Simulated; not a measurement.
# EuZn (Pm-3m): equation of state with a fit

Aim: an equation of state with a fit, for EuZn (Pm-3m), run from a script.

Computed with an electronic-structure code through its Python package. Level of theory: DFT r2SCAN, plane waves, PAW.

### Step 1. The system

Symmetry: Pm-3m, No. 221, cubic system. The conventional cell has a = 3.808 Å, b = 3.808 Å, c = 3.808 Å, α = 90.00°, β = 90.00°, γ = 90.00°. Eu (site symmetry m-3m) has 8 Zn at 3.30 Å in its first shell of neighbours. Around Zn (site symmetry m-3m) lie 8 Eu at 3.30 Å.

No structure file is read: the coordinates are typed or built in the script.

### Step 2. The code

Input file eos_euzn.py:

```python
# -*- coding: utf-8 -*-
import warnings

import dft as az
import numpy as np
from scipy.optimize import curve_fit

FILLING = "Gaussian"
SMEARING_WIDTH = 0.15
FUNCTIONAL = "r2scan"
SCF_TOL = 1e-09
CUTOFF_EV = 600
KGRID = (8, 8, 8)

vectors0 = np.array([
    [3.808, 0.0, 0.0],
    [0.0, 3.808, 0.0],
    [0.0, 0.0, 3.808],
])
sites = [
    ("Eu", (0.0, 0.0, 0.0), 9.1),
    ("Zn", (0.5, 0.5, 0.5), 0.0),
]


def make_crystal(cell):
    crystal = az.Crystal(lattice=az.Lattice.of(cell))
    for symbol, position, moment in sites:
        crystal = crystal.atom(symbol, position, moment=moment or None)
    return crystal

def vinet(v, e0, v0, b0, b1):
    eta = (v / v0) ** (1 / 3)
    return e0 + 2 * b0 * v0 / (b1 - 1) ** 2 * (2 - (5 + 3 * b1 * (eta - 1) - 3 * eta) * np.exp(-1.5 * (b1 - 1) * (eta - 1)))

warnings.simplefilter("ignore", az.DeckWarning)

volumes, energies, pressures = [], [], []
for scale in np.linspace(0.88, 1.12, 7):
    cell = vectors0 * scale ** (1 / 3)
    base = (
        make_crystal(cell).calculation()
        .occupations(FILLING, width=SMEARING_WIDTH)
        .spin("collinear")
        .functional(FUNCTIONAL)
        .scf(tolerance=SCF_TOL)
        .basis(CUTOFF_EV)
        .kpoints(*KGRID)
        .stress()
    )
    report = base.run(threads=1, backend="cpu").report
    volumes.append(abs(np.linalg.det(cell)) / len(sites))
    energies.append(report["free_energy_ev"] / len(sites))
    pressures.append(np.trace(report["stress_gpa"]) / 3)
    print(f"V = {volumes[-1]:8.4f} A^3/atom  F = {energies[-1]:.5f} eV/atom  P = {pressures[-1]:8.3f} GPa")

guess = (min(energies), volumes[int(np.argmin(energies))], 0.5, 4.5)
(e0, v0, b0, b1), _ = curve_fit(vinet, np.array(volumes), np.array(energies), p0=guess, maxfev=20000)
print(f"Vinet fit: V0 = {v0:.4f} A^3/atom, B0 = {160.21766 * b0:.1f} GPa, B1 = {b1:.2f}")
print("largest residual", round(1000 * float(np.abs(vinet(np.array(volumes), e0, v0, b0, b1) - energies).max()), 3), "meV/atom")
```

### Step 3. The calls as engine input

The engine receives this input (first run):

```yaml
crystal:
  lattice:
    - [3.649145363139016, 0.0, 0.0]
    - [0.0, 3.649145363139016, 0.0]
    - [0.0, 0.0, 3.649145363139016]
  atoms:
    - { symbol: Eu, position: [0.0, 0.0, 0.0], spin: 9.1 }
    - { symbol: Zn, position: [0.5, 0.5, 0.5] }
basis:
  ecutwfc: 600.0
kpoints:
  mp_grid:
    grid: [8, 8, 8]
hamiltonian:
  xc: r2scan
magnetization:
  spin_polarized: true
scf:
  convergence:
    dr2_threshold: 1.0e-09
  occupations:
    method: gaussian
    width: 0.15
output:
  stress: true
```

### Step 4. Running it

On the command line:

```sh
$ python eos_euzn.py
```

Log:

```text
V =  24.2965 A^3/atom  F = -6053.20124 eV/atom  P =    2.646 GPa
V =  25.4009 A^3/atom  F = -6053.21264 eV/atom  P =    0.729 GPa
V =  26.5053 A^3/atom  F = -6053.21215 eV/atom  P =   -0.814 GPa
V =  27.6096 A^3/atom  F = -6053.20212 eV/atom  P =   -2.049 GPa
V =  28.7140 A^3/atom  F = -6053.18449 eV/atom  P =   -3.026 GPa
V =  29.8184 A^3/atom  F = -6053.16089 eV/atom  P =   -3.790 GPa
V =  30.9228 A^3/atom  F = -6053.13264 eV/atom  P =   -4.381 GPa
Vinet fit: V0 = 25.8887 A^3/atom, B0 = 36.6 GPa, B1 = 4.32
largest residual 0.023 meV/atom
```

Wall time 3.6 min (1 thread of Arm Neoverse V2, shared host); peak memory 0.74 GiB.

### Step 5. Inputs of later runs

The engine's inputs for some of the other runs:

Run 2, against run 1:

```diff
@@ -3,3 +3,3 @@
-    - [3.649145363139016, 0.0, 0.0]
-    - [0.0, 3.649145363139016, 0.0]
-    - [0.0, 0.0, 3.649145363139016]
+    - [3.7036182502414037, 0.0, 0.0]
+    - [0.0, 3.7036182502414037, 0.0]
+    - [0.0, 0.0, 3.7036182502414037]
```

Run 4, against run 1:

```diff
@@ -3,3 +3,3 @@
-    - [3.649145363139016, 0.0, 0.0]
-    - [0.0, 3.649145363139016, 0.0]
-    - [0.0, 0.0, 3.649145363139016]
+    - [3.808, 0.0, 0.0]
+    - [0.0, 3.808, 0.0]
+    - [0.0, 0.0, 3.808]
```

Run 6, against run 1:

```diff
@@ -3,3 +3,3 @@
-    - [3.649145363139016, 0.0, 0.0]
-    - [0.0, 3.649145363139016, 0.0]
-    - [0.0, 0.0, 3.649145363139016]
+    - [3.906953042966917, 0.0, 0.0]
+    - [0.0, 3.906953042966917, 0.0]
+    - [0.0, 0.0, 3.906953042966917]
```

### Step 6. The engine's runs

From the records of these 7 runs:

| run | volume (Å³/atom) | energy from run 2 (meV/atom) | pressure (GPa) | moment (μB/cell) | SCF cycles | CPU time (s) |
| --- | --- | --- | --- | --- | --- | --- |
| 1 | 24.296 | 11.39 | 2.65 | 7.16 | 21 | 28 |
| 2 | 25.401 | 0.00 | 0.73 | 7.18 | 21 | 28 |
| 3 | 26.505 | 0.49 | -0.81 | 7.19 | 21 | 31 |
| 4 | 27.610 | 10.52 | -2.05 | 7.20 | 21 | 30 |
| 5 | 28.714 | 28.15 | -3.03 | 7.21 | 21 | 31 |
| 6 | 29.818 | 51.75 | -3.79 | 7.22 | 25 | 35 |
| 7 | 30.923 | 80.00 | -4.38 | 7.24 | 21 | 32 |

Energies are free energies F = E - TS of the smeared occupations. 

### Step 7. Results

| quantity | value |
| --- | --- |
| runs compared | 7 |
| range of energy | 80.00 meV/atom |
| lowest point, volume (Å³/atom) | 25.401 |
| equilibrium volume (fit) | 25.89 Å³/atom |
| bulk modulus (fit) | 37 GPa |

A third-order Birch-Murnaghan fit through the 7 points (the script's own form differs a little) has its minimum at 25.89 Å³ an atom, 6.2 % below the typed cell, with a bulk modulus of 37 GPa and dB/dP = 4.4. From that minimum the energy rises by 12.5 meV an atom on the compressed side and 81.1 meV on the expanded side. The window is off centre, so dB/dP is rough. Reading the output:
- Open f shells: without a Hubbard U, without spin-orbit coupling; the state reached hangs on the start and needn't be the lowest.
- The program warned that this SCF threshold is loose for forces or stresses.
- Pressure is positive in compression.
- r2SCAN tends to overestimate the moments of itinerant magnets.
- The script silences the warnings on its input, which a real study should read.
